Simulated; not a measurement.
# Ca2Cu: a trial structure relaxed, part 2 of 3

Where does Ca2Cu go from the start given, structure listed in a database for this formula (Pnma, No. 62)?

DFT PBE, scalar-relativistic, plane waves, PAW. Earlier steps stand in the parts before.

### Step 3. The relaxation

input.yaml, as its differences from that of step 2:

```diff
@@ -21,3 +21,3 @@
 kpoints:
-  mp_grid: { grid: [4, 4, 2] }
+  mp_grid: { grid: [6, 10, 4] }
 hamiltonian:
@@ -26,3 +26,2 @@
   occupations: { method: gaussian, width: 0.1 }
-  lower_state_search: "off"
 output:
@@ -31 +30,6 @@
   eigenvalues: true
+relax:
+  adjacent_minimum: "off"
+  f_tol: 0.01
+  max_steps: 80
+  cell: { stress_tol: 0.05 }
```

Command:

```bash
dft run input.yaml --threads 1 --pin off --max-ram 2560MiB --backend cpu --events-out ev --progress --plain --runs-dir out
```

Standard output:

```text
Warning: RAYON_NUM_THREADS=1 ignored (pool sized by the plan → 1); use --threads N
Engine: dft, x86_64-unknown-linux-gnu
Pseudopotentials: kind: paw
Pseudopotential: Ca, paw, valence charge 10, recommended cutoff 420 eV (normal), Ca.paw
Pseudopotential: Cu, paw, valence charge 19, recommended cutoff 420 eV (normal), Cu.paw
Functional definition: PBE
  parameter kappa = 0.804
  parameter beta = 0.06672455060314922
  exchange = pbe_x(kappa = kappa, mu = beta*pi^2/3)
  correlation = pbe_c(beta = beta)
Crystal: 12 atoms, lattice volume = 366.540 Å³
Basis set: ecut = 420 eV, 7133 PW (Γ), exchange–correlation on 90×60×200 points (8 copies of the dense FFT grid, shifted against one another)
Bands: 94, of which v1, the nominal top of the filled ones, is band 78 counted from 1 (77 counted from 0)
Symmetry: 8 space group operations
Space group: Pnma (ITA 62), of the structure as read, at distance tolerance 7.2e-5 Å
k-points: 72 of 240
Non-local potential: Ca, projectors of the file, l = 0: 3, l = 1: 2, l = 2: 2
Non-local potential: Cu, projectors of the file, l = 0: 3, l = 1: 2, l = 2: 3, l = 3: 1
PAW form: soft (Blöchl's): semilocal exchange-correlation on the pseudo side does not see the compensation charge
PAW one-centre angular grid: Ca, 110 points (default); XC on 64 Gauss nodes
PAW one-centre angular grid: Cu, 590 points (default); XC on 64 Gauss nodes
Initial density: superposition of atomic densities (neutral atoms: chi_scale 0, normalization atom), corrected by the library's trained network
Initial wavefunctions: pseudopotential atomic-orbital guess
Functional: x = pbe(κ = 0.804, μ = 0.2195149727645171), c = pbe(β = 0.06672455060314922)
SCF iter   1: F=—  HF=-41036.956921 eV  |F-HF|=—  |Δ(HF+E_count)|=         —  Δρ=2.18e-3  dr2=1.49e-1  ethr=1.77e-3  ⟨swp⟩=9.8  Hψ=31090  notcnv=0
preconditioner: auto → Kerker (q_TF=auto, 2.366 Å⁻¹)  [metal: Δε(μ)=0.015 eV  Ē_g=3.772 eV  σ=0.100 eV  W_gap=0.08  n_scr=84 (ndim 8)  ℏωp=15.0 eV  f_vac=0.000  D(μ)=7.29/eV (n_scr^D=44)]
SCF iter   2: F=—  HF=-41036.951657 eV  |F-HF|=—  |Δ(HF+E_count)|=   5.26e-3  Δρ=1.94e-3  dr2=7.61e-2  ethr=9.53e-5  ⟨swp⟩=1.0  Hψ=7851  notcnv=0
SCF iter   3: F=—  HF=-41036.948148 eV  |F-HF|=—  |Δ(HF+E_count)|=   3.51e-3  Δρ=3.63e-3  dr2=2.87e-2  ethr=4.88e-5  ⟨swp⟩=2.0  Hψ=8374  notcnv=0
SCF iter   4: F=—  HF=-41036.942225 eV  |F-HF|=—  |Δ(HF+E_count)|=   5.92e-3  Δρ=7.87e-4  dr2=1.58e-3  ethr=1.84e-5  ⟨swp⟩=2.0  Hψ=7907  notcnv=0
SCF iter   5: F=—  HF=-41036.942100 eV  |F-HF|=—  |Δ(HF+E_count)|=   1.24e-4  Δρ=3.44e-4  dr2=3.83e-4  ethr=1.01e-6  ⟨swp⟩=2.0  Hψ=7754  notcnv=0
SCF iter   6: F=—  HF=-41036.942070 eV  |F-HF|=—  |Δ(HF+E_count)|=   3.03e-5  Δρ=8.44e-5  dr2=2.96e-5  ethr=2.46e-7  ⟨swp⟩=2.1  Hψ=8254  notcnv=0
SCF iter   7: F=—  HF=-41036.941932 eV  |F-HF|=—  |Δ(HF+E_count)|=   1.38e-4  Δρ=7.71e-5  dr2=1.45e-5  ethr=1.90e-8  ⟨swp⟩=2.2  Hψ=10810  notcnv=0
SCF iter   8: F=—  HF=-41036.941931 eV  |F-HF|=—  |Δ(HF+E_count)|=   1.22e-6  Δρ=4.25e-5  dr2=4.55e-6  ethr=9.32e-9  ⟨swp⟩=1.0  Hψ=6313  notcnv=0
SCF iter   9: F=—  HF=-41036.941930 eV  |F-HF|=—  |Δ(HF+E_count)|=   6.30e-7  Δρ=1.56e-5  dr2=6.86e-7  ethr=2.92e-9  ⟨swp⟩=2.0  Hψ=7710  notcnv=0
SCF iter  10: F=-41036.941930 eV  HF=-41036.941930 eV  |F-HF|=3.49e-9  |Δ(HF+E_count)|=   1.03e-7  Δρ=1.15e-6  dr2=7.84e-9  ethr=6.41e-11  ⟨swp⟩=9.3  Hψ=31996  notcnv=0
SCF 1 converged in 10 iterations: F = -41036.941930 eV  dr2 = 7.84e-9
relax step   1: F+E_penalty+E_count = -41036.94193023 eV  Δ(F+E_penalty+E_count) = +0.000e0 eV  max|allowed force component| = 2.119e-1 eV/Å  Δτ_max = 0.0000 Å  P = +0.236 GPa  Ω = 366.540 Å³  (10 SCF iters, dr2 threshold 1.00e-7 eV, accepted)
Crystal: 12 atoms, lattice volume = 364.187 Å³
Basis set: ecut = 420 eV, 7121 PW (Γ), exchange–correlation on 90×60×200 points (8 copies of the dense FFT grid, shifted against one another)
Initial density: handed on by an earlier stage of this run
Initial wavefunctions: those handed on with the density
iter 1 solved again at ethr=3.18e-5 eV; its pass at ethr=3.10e-3 eV (dr2=4.96e-2 eV) is discarded
SCF iter   1: F=—  HF=-41036.966700 eV  |F-HF|=—  |Δ(HF+E_count)|=         —  Δρ=2.46e-3  dr2=5.06e-2  ethr=3.18e-5  ⟨swp⟩=1.6  Hψ=31457  notcnv=0
preconditioner: auto → Kerker (q_TF=auto, 2.369 Å⁻¹)  [metal: Δε(μ)=0.018 eV  Ē_g=3.775 eV  σ=0.100 eV  W_gap=0.10  n_scr=84 (ndim 8)  ℏωp=15.1 eV  f_vac=0.000  D(μ)=7.34/eV (n_scr^D=44)]
SCF iter   2: F=—  HF=-41036.960356 eV  |F-HF|=—  |Δ(HF+E_count)|=   6.34e-3  Δρ=1.19e-3  dr2=1.62e-2  ethr=3.18e-5  ⟨swp⟩=1.0  Hψ=6768  notcnv=0
SCF iter   3: F=—  HF=-41036.958138 eV  |F-HF|=—  |Δ(HF+E_count)|=   2.22e-3  Δρ=1.25e-3  dr2=5.50e-3  ethr=1.04e-5  ⟨swp⟩=2.0  Hψ=8795  notcnv=0
SCF iter   4: F=—  HF=-41036.957222 eV  |F-HF|=—  |Δ(HF+E_count)|=   9.16e-4  Δρ=1.73e-4  dr2=1.52e-4  ethr=3.53e-6  ⟨swp⟩=2.0  Hψ=8420  notcnv=0
SCF iter   5: F=—  HF=-41036.957041 eV  |F-HF|=—  |Δ(HF+E_count)|=   1.81e-4  Δρ=2.65e-5  dr2=4.09e-6  ethr=9.76e-8  ⟨swp⟩=2.0  Hψ=8914  notcnv=0
SCF iter   6: F=-41036.957041 eV  HF=-41036.957041 eV  |F-HF|=1.73e-8  |Δ(HF+E_count)|=   6.97e-7  Δρ=1.29e-5  dr2=9.77e-7  ethr=7.69e-10  ⟨swp⟩=7.7  Hψ=28978  notcnv=0
SCF 2 converged in 6 iterations: F = -41036.957041 eV  dr2 = 9.77e-7
relax step   2: F+E_penalty+E_count = -41036.95704146 eV  Δ(F+E_penalty+E_count) = -1.511e-2 eV  max|allowed force component| = 1.454e-1 eV/Å  Δτ_max = 0.0257 Å  P = +0.224 GPa  Ω = 364.187 Å³  energy of the carried Pulay correction = +2.383e-4 eV  (6 SCF iters, dr2 threshold 1.20e-6 eV, accepted)
Crystal: 12 atoms, lattice volume = 372.932 Å³
Basis set: ecut = 420 eV, 7267 PW (Γ), exchange–correlation on 90×60×200 points (8 copies of the dense FFT grid, shifted against one another)
iter 1 solved again at ethr=4.72e-4 eV; its pass at ethr=3.10e-3 eV (dr2=7.36e-1 eV) is discarded
SCF iter   1: F=—  HF=-41037.081816 eV  |F-HF|=—  |Δ(HF+E_count)|=         —  Δρ=9.39e-3  dr2=7.44e-1  ethr=4.72e-4  ⟨swp⟩=1.1  Hψ=32348  notcnv=0
preconditioner: auto → Kerker (q_TF=auto, 2.359 Å⁻¹)  [metal: Δε(μ)=0.010 eV  Ē_g=3.982 eV  σ=0.100 eV  W_gap=0.06  n_scr=84 (ndim 8)  ℏωp=14.9 eV  f_vac=0.000  D(μ)=8.41/eV (n_scr^D=60)]
SCF iter   2: F=—  HF=-41037.028740 eV  |F-HF|=—  |Δ(HF+E_count)|=   5.31e-2  Δρ=9.48e-3  dr2=2.48e-1  ethr=4.72e-4  ⟨swp⟩=2.4  Hψ=10097  notcnv=0
SCF iter   3: F=—  HF=-41036.983040 eV  |F-HF|=—  |Δ(HF+E_count)|=   4.57e-2  Δρ=2.76e-3  dr2=1.21e-1  ethr=1.59e-4  ⟨swp⟩=2.0  Hψ=10365  notcnv=0  defer=257
SCF iter   4: F=—  HF=-41036.966215 eV  |F-HF|=—  |Δ(HF+E_count)|=   1.68e-2  Δρ=9.77e-4  dr2=1.75e-2  ethr=7.77e-5  ⟨swp⟩=1.8  Hψ=6483  notcnv=0  defer=257
SCF iter   5: F=—  HF=-41036.963817 eV  |F-HF|=—  |Δ(HF+E_count)|=   2.40e-3  Δρ=1.62e-4  dr2=4.63e-4  ethr=1.12e-5  ⟨swp⟩=2.0  Hψ=7346  notcnv=0  defer=257
SCF iter   6: F=—  HF=-41036.963594 eV  |F-HF|=—  |Δ(HF+E_count)|=   2.22e-4  Δρ=6.69e-5  dr2=6.11e-5  ethr=2.97e-7  ⟨swp⟩=2.0  Hψ=8784  notcnv=0  defer=347
SCF iter   7: F=—  HF=-41036.963589 eV  |F-HF|=—  |Δ(HF+E_count)|=   5.76e-6  Δρ=1.71e-5  dr2=3.19e-6  ethr=3.92e-8  ⟨swp⟩=2.0  Hψ=8395  notcnv=0  defer=361
SCF iter   8: F=-41036.963588 eV  HF=-41036.963589 eV  |F-HF|=1.20e-7  |Δ(HF+E_count)|=   1.10e-7  Δρ=7.00e-6  dr2=4.00e-7  ethr=7.69e-10  ⟨swp⟩=10.8  Hψ=30532  notcnv=0
SCF 3 converged in 8 iterations: F = -41036.963588 eV  dr2 = 4.00e-7
relax step   3: F+E_penalty+E_count = -41036.96358849 eV  Δ(F+E_penalty+E_count) = -6.547e-3 eV  max|allowed force component| = 4.325e-2 eV/Å  Δτ_max = 0.0543 Å  P = -0.372 GPa  Ω = 372.932 Å³  energy of the carried Pulay correction = -6.397e-4 eV  (8 SCF iters, dr2 threshold 1.20e-6 eV, accepted)
[... 13 lines left out ...]
relax step   4: F+E_penalty+E_count = -41036.95529050 eV  Δ(F+E_penalty+E_count) = +8.298e-3 eV  max|allowed force component| = 1.118e-1 eV/Å  Δτ_max = 0.0595 Å  P = +0.281 GPa  Ω = 363.823 Å³  energy of the carried Pulay correction = +2.752e-4 eV  (8 SCF iters, dr2 threshold 6.41e-7 eV, rejected (line search))
[... 16 lines left out ...]
relax step   5: F+E_penalty+E_count = -41036.97513520 eV  Δ(F+E_penalty+E_count) = -1.155e-2 eV  max|allowed force component| = 1.087e-2 eV/Å  Δτ_max = 0.0193 Å  P = -0.062 GPa  Ω = 367.797 Å³  energy of the carried Pulay correction = -1.267e-4 eV  (11 SCF iters, accepted)
[... 13 lines left out ...]
relax step   6: F+E_penalty+E_count = -41036.97584573 eV  Δ(F+E_penalty+E_count) = -7.105e-4 eV  max|allowed force component| = 9.417e-4 eV/Å  Δτ_max = 0.0079 Å  P = -0.006 GPa  Ω = 366.763 Å³  energy of the carried Pulay correction = -2.257e-5 eV  (8 SCF iters, dr2 threshold 2.83e-8 eV, accepted)
Initial wavefunctions: pseudopotential atomic-orbital guess (no wavefunctions were taken with the density)
iter 1 solved again at ethr=2.05e-6 eV; its pass at ethr=3.10e-3 eV (dr2=3.20e-3 eV) is discarded
SCF iter   1: F=—  HF=-41036.975388 eV  |F-HF|=—  |Δ(HF+E_count)|=         —  Δρ=1.56e-4  dr2=1.97e-6  ethr=2.05e-6  ⟨swp⟩=2.6  Hψ=44511  notcnv=0
eigensolver tolerance schedule: the retry pair's looser diagonalisation over-reported the residual by 1624.78 of it (diagonalisation noise at an unbounded share of the residual, at the tolerance the schedule requests for it); recorded, not acted on — ethr = c·dr2/N_el stays at c = 1.0e-1
preconditioner: auto → Kerker (q_TF=auto, 2.366 Å⁻¹)  [metal: Δε(μ)=0.013 eV  Ē_g=3.807 eV  σ=0.100 eV  W_gap=0.08  n_scr=84 (ndim 8)  ℏωp=15.0 eV  f_vac=0.000  D(μ)=7.45/eV (n_scr^D=44)]
SCF iter   2: F=—  HF=-41036.975733 eV  |F-HF|=—  |Δ(HF+E_count)|=   3.46e-4  Δρ=7.91e-5  dr2=5.10e-7  ethr=1.26e-9  ⟨swp⟩=2.5  Hψ=12543  notcnv=0
SCF iter   3: F=—  HF=-41036.975900 eV  |F-HF|=—  |Δ(HF+E_count)|=   1.66e-4  Δρ=1.66e-5  dr2=6.42e-7  ethr=3.27e-10  ⟨swp⟩=2.3  Hψ=10391  notcnv=0
SCF iter   4: F=—  HF=-41036.975900 eV  |F-HF|=—  |Δ(HF+E_count)|=   8.48e-8  Δρ=7.40e-7  dr2=1.68e-9  ethr=3.27e-10  ⟨swp⟩=2.0  Hψ=8468  notcnv=0
SCF iter   5: F=—  HF=-41036.975900 eV  |F-HF|=—  |Δ(HF+E_count)|=   5.60e-9  Δρ=3.53e-7  dr2=8.17e-10  ethr=1.08e-12  ⟨swp⟩=2.1  Hψ=11357  notcnv=0
SCF iter   6: F=—  HF=-41036.975900 eV  |F-HF|=—  |Δ(HF+E_count)|=  1.31e-10  Δρ=4.17e-7  dr2=5.34e-10  ethr=1.00e-12  ⟨swp⟩=2.0  Hψ=8661  notcnv=0
SCF iter   7: F=-41036.975900 eV  HF=-41036.975900 eV  |F-HF|=4.37e-11  |Δ(HF+E_count)|=  7.28e-11  Δρ=7.89e-8  dr2=1.50e-11  ethr=1.00e-12  ⟨swp⟩=4.3  Hψ=24534  notcnv=0
SCF 7 converged in 7 iterations: F = -41036.975900 eV  dr2 = 1.50e-11
relax step   7: F+E_penalty+E_count = -41036.97589982 eV  Δ(F+E_penalty+E_count) = -5.410e-5 eV  max|allowed force component| = 9.529e-4 eV/Å  Δτ_max = 0.0000 Å  P = -0.006 GPa  Ω = 366.763 Å³  stress off target by 1.37e-2 GPa  SCF on the basis re-selected at this cell (its energy is not comparable with the rows above)  (7 SCF iters)
basis re-selected at this cell: Δ(F+E_penalty+E_count) = -5.410e-5 eV, ΔP = -0.001 GPa vs the last step (what re-selecting the basis moved, of the pressure what is left beyond the Pulay correction that the steps carried, after the strain that the cell walked since its last selection, with what the two solves' SCF thresholds leave and, on support functions, any second-order correction that the steps lacked; it is no measure of the basis error at this ecutwfc). This SCF's stress stands 1.37e-2 GPa from its target on what of the cell is left free (relax.cell.stress_tol is 5.00e-2 GPa) and its largest allowed force component is 9.53e-4 eV/Å (relax.f_tol is 1.00e-2 eV/Å): within both
SCF converged after 7 iterations
Free energy (F): -41036.975900 eV
Harris-Foulkes:  -41036.975900 eV  (|F-HF|=4.37e-11)
Internal energy: -41036.938664 eV  (E = F + TS)
E sigma→0 (E₀):  -41036.957282 eV
Entropy (-TS):   -0.037235 eV (-3.103 meV/atom)
Fermi energy:    6.747560 eV
--- Per-component energies (eV) ---
  E_band       = -3444.596387
  E_kinetic    = 3411.864985
  E_local      = -35513.860768  (includes V_loc(G=0)·N_el)
  E_nonlocal   = 2063.673514
  E_hartree    = 15367.131111
  E_xc         = -1446.755623
  E_vxc        = -1818.913422  (∫ρ·V_xc dr)
  E_paw        = -13516.427747  (= ΣΔE_a)
  E_vpaw       = -2321.623251  (= ΣTr[D̂ρ^β])
  E_aug_tail   = 0.001072  (compensation charges beyond the density's cutoff)
  E_ewald      = -11402.565208
  E_smearing   = -0.037235  (= −TS)
  E_closure    = 0.000000  (closes the sum)
  Σ components = -41036.975900   (vs F -41036.975900, Δ=0.00e0)
--- Forces (eV/Å), atoms counted from 1 ---
  atom   1  Ca     0.00074382     0.00000000    -0.00012702
  atom   2  Ca    -0.00074382     0.00000000     0.00012702
  atom   3  Ca     0.00074382    -0.00000000     0.00012702
  atom   4  Ca    -0.00074382    -0.00000000    -0.00012702
  atom   5  Ca     0.00095285     0.00000000    -0.00037638
  atom   6  Ca    -0.00095285    -0.00000000     0.00037638
  atom   7  Ca     0.00095285     0.00000000     0.00037638
  atom   8  Ca    -0.00095285    -0.00000000    -0.00037638
  atom   9  Cu    -0.00060139     0.00000000    -0.00031019
  atom  10  Cu     0.00060139     0.00000000     0.00031019
  atom  11  Cu    -0.00060139     0.00000000     0.00031019
  atom  12  Cu     0.00060139     0.00000000    -0.00031019
  max |Σ_I F_I| component: 3.69e-18 eV/Å
--- Stress (GPa, compression-positive) ---
       -0.001679       0.000000       0.000000
        0.000000      -0.013670       0.000000
        0.000000       0.000000      -0.003937
  P = ⅓ Tr σ = -0.0064 GPa (-0.064 kbar)
--- Band table (eV; the first three rows and the last of 72) ---
  k-point 0: bands = ["-105.9513", "-105.9513", "-105.9458", "-105.9458", "-63.3410", "-63.3410", "-63.3368", "-63.3368", "-63.3358", "-63.3358", "-63.3077", "-63.3077", "-63.2935", "-63.2935", "-63.2916", "-63.2916", "-34.9977", "-34.9973", "-34.9927", "-34.9924", "-34.9012", "-34.9009", "-34.8933", "-34.8931", "-16.0758", "-16.0740", "-16.0389", "-16.0339", "-16.0069", "-15.9889", "-15.9816", "-15.9787", "-15.9744", "-15.9711", "-15.9692", "-15.9688", "-15.9567", "-15.9428", "-15.8945", "-15.8907", "-15.8869", "-15.8833", "-15.8682", "-15.8664", "-15.8656", "-15.8655", "-15.8628", "-15.8614", "1.1154", "1.2974", "3.3147", "3.3167", "3.3720", "3.3850", "3.4263", "3.4268", "3.4807", "3.4811", "3.5148", "3.7062", "3.7343", "3.8958", "3.9108", "3.9997", "4.0056", "4.1162", "4.1566", "4.2267", "4.2275", "4.2566", "4.2584", "4.7443", "4.9541", "5.3772", "5.4097", "5.8077", "6.4518", "7.0968", "7.1177", "7.2965", "7.3458", "7.4762", "7.5180", "7.5862", "7.8372", "8.0511", "8.1768", "8.4208", "8.8757", "8.9388", "8.9585", "9.0357", "9.0952", "9.2239"]
  k-point 1: bands = ["-105.9513", "-105.9513", "-105.9458", "-105.9458", "-63.3410", "-63.3410", "-63.3368", "-63.3368", "-63.3358", "-63.3358", "-63.3077", "-63.3077", "-63.2935", "-63.2935", "-63.2916", "-63.2916", "-34.9976", "-34.9974", "-34.9926", "-34.9924", "-34.9011", "-34.9009", "-34.8933", "-34.8931", "-16.0755", "-16.0742", "-16.0382", "-16.0347", "-16.0049", "-15.9925", "-15.9813", "-15.9792", "-15.9735", "-15.9707", "-15.9695", "-15.9694", "-15.9538", "-15.9443", "-15.8928", "-15.8902", "-15.8875", "-15.8849", "-15.8679", "-15.8667", "-15.8651", "-15.8648", "-15.8631", "-15.8620", "1.1390", "1.2671", "3.3153", "3.3172", "3.3766", "3.3840", "3.4264", "3.4267", "3.4807", "3.4810", "3.5952", "3.7041", "3.7493", "3.8993", "3.9069", "3.9999", "4.0054", "4.0974", "4.1605", "4.2268", "4.2274", "4.2569", "4.2582", "4.3995", "5.2202", "5.3840", "5.4850", "5.8105", "6.4715", "6.9591", "7.1129", "7.1349", "7.3993", "7.4031", "7.5929", "7.6033", "8.0365", "8.0684", "8.1575", "8.4017", "8.8710", "8.9190", "8.9630", "9.0099", "9.1150", "9.2455"]
  k-point 2: bands = ["-105.9513", "-105.9513", "-105.9458", "-105.9458", "-63.3410", "-63.3410", "-63.3368", "-63.3368", "-63.3358", "-63.3358", "-63.3077", "-63.3077", "-63.2935", "-63.2935", "-63.2916", "-63.2916", "-34.9975", "-34.9975", "-34.9925", "-34.9925", "-34.9010", "-34.9010", "-34.8932", "-34.8932", "-16.0748", "-16.0748", "-16.0365", "-16.0365", "-15.9995", "-15.9995", "-15.9803", "-15.9803", "-15.9714", "-15.9714", "-15.9700", "-15.9700", "-15.9485", "-15.9485", "-15.8889", "-15.8889", "-15.8888", "-15.8888", "-15.8674", "-15.8674", "-15.8641", "-15.8641", "-15.8633", "-15.8633", "1.1997", "1.1997", "3.3166", "3.3166", "3.3813", "3.3813", "3.4265", "3.4265", "3.4809", "3.4809", "3.6911", "3.6911", "3.8814", "3.8814", "3.9338", "3.9338", "4.0065", "4.0065", "4.1856", "4.1856", "4.2271", "4.2271", "4.2575", "4.2575", "5.3261", "5.3261", "5.7343", "5.7343", "6.6157", "6.6157", "7.1336", "7.1336", "7.3710", "7.3710", "7.6244", "7.6244", "8.1119", "8.1119", "8.2952", "8.2952", "8.8836", "8.8836", "8.9587", "8.9587", "9.1761", "9.1761"]
  k-point 71: bands = ["-105.9485", "-105.9485", "-105.9485", "-105.9485", "-63.3387", "-63.3387", "-63.3387", "-63.3387", "-63.3252", "-63.3252", "-63.3252", "-63.3252", "-63.2893", "-63.2893", "-63.2893", "-63.2893", "-34.9928", "-34.9928", "-34.9928", "-34.9928", "-34.8956", "-34.8956", "-34.8956", "-34.8956", "-16.0553", "-16.0553", "-16.0553", "-16.0553", "-16.0250", "-16.0250", "-16.0250", "-16.0250", "-15.9709", "-15.9709", "-15.9709", "-15.9709", "-15.9363", "-15.9363", "-15.9363", "-15.9363", "-15.8865", "-15.8865", "-15.8865", "-15.8865", "-15.8654", "-15.8654", "-15.8654", "-15.8654", "3.0688", "3.0688", "3.0688", "3.0688", "3.4550", "3.4550", "3.4550", "3.4550", "3.7220", "3.7220", "3.7220", "3.7220", "3.8400", "3.8400", "3.8400", "3.8400", "4.1425", "4.1425", "4.1425", "4.1425", "4.5614", "4.5614", "4.5614", "4.5614", "5.6356", "5.6356", "5.6356", "5.6356", "6.6024", "6.6024", "6.6024", "6.6024", "6.8958", "6.8958", "6.8958", "6.8958", "7.7378", "7.7378", "7.7378", "7.7378", "8.1381", "8.1381", "8.1381", "8.1381", "8.8862", "8.8862"]
--- Relaxed structure (6 steps of the walk, 5 accepted, 1 SCFs on fresh bases) ---
  F+E_penalty+E_count = -41036.97589982 eV   max|allowed force component| = 9.529e-4 eV/Å   (the final SCF, on the basis selected at the relaxed cell)
  cell:  # Å, volume = 366.7632 Å³
    - [6.064442915586768, 0.0, 0.0]
    - [0.0, 4.177505857969349, 0.0]
    - [0.0, 0.0, 14.476973656347738]
  atoms:
    - { symbol: Ca, position: [0.13271639528953325, 0.75, 0.8350642896514484] }
    - { symbol: Ca, position: [0.8672836047104671, 0.25, 0.1649357103485518] }
    - { symbol: Ca, position: [0.6327163952895332, 0.75, 0.6649357103485518] }
    - { symbol: Ca, position: [0.36728360471046695, 0.25, 0.3350642896514482] }
    - { symbol: Ca, position: [0.365681679700662, 0.75, 0.09154936089527058] }
    - { symbol: Ca, position: [0.6343183202993381, 0.25, 0.9084506391047297] }
    - { symbol: Ca, position: [0.8656816797006623, 0.75, 0.40845063910472956] }
    - { symbol: Ca, position: [0.13431832029933802, 0.25, 0.5915493608952707] }
    - { symbol: Cu, position: [0.3902773554820533, 0.75, 0.4839030693736454] }
    - { symbol: Cu, position: [0.6097226445179468, 0.25, 0.5160969306263548] }
    - { symbol: Cu, position: [0.8902773554820533, 0.75, 0.016096930626354717] }
    - { symbol: Cu, position: [0.10972264451794674, 0.25, 0.9839030693736452] }
```

Wall time 19 min (1 thread of Intel Xeon at 2.70GHz, shared host); peak memory 1.7 GiB.

Relaxation path:

| step | energy from step 1 (eV/cell) | largest force component (eV/Å) | pressure (GPa) | volume (Å³) |
| --- | --- | --- | --- | --- |
| 1 | 0.0000 | 0.2119 | 0.24 | 366.54 |
| 2 | -0.0151 | 0.1454 | 0.22 | 364.19 |
| 3 | -0.0217 | 0.0432 | -0.37 | 372.93 |
| 4 | -0.0134 | 0.1118 | 0.28 | 363.82 |
| 5 | -0.0332 | 0.0109 | -0.06 | 367.80 |
| 6 | -0.0339 | 0.0009 | -0.01 | 366.76 |
| 7 | -0.0340 | 0.0010 | -0.01 | 366.76 |

Step 1 is the start. Step 7 repeats the geometry before it on a plane-wave basis chosen anew for that cell, so its energy need not be comparable with the rows above. Step 4 was tried and not accepted.

|  | before | after | change |
| --- | --- | --- | --- |
| a (Å) | 6.065 | 6.064 | 0.0 % |
| b (Å) | 4.124 | 4.178 | +1.3 % |
| c (Å) | 14.655 | 14.477 | -1.2 % |
| volume (Å³/atom) | 30.54 | 30.56 | +0.1 % |
| shortest distance (Å) | 2.444 | 2.520 | +3.1 % |
| space group (0.01 Å) | Pnma | Pnma | same |

The run keeps the 8 symmetry operations of the start, so it could not have lowered the symmetry.

[end of part 2 of 3]
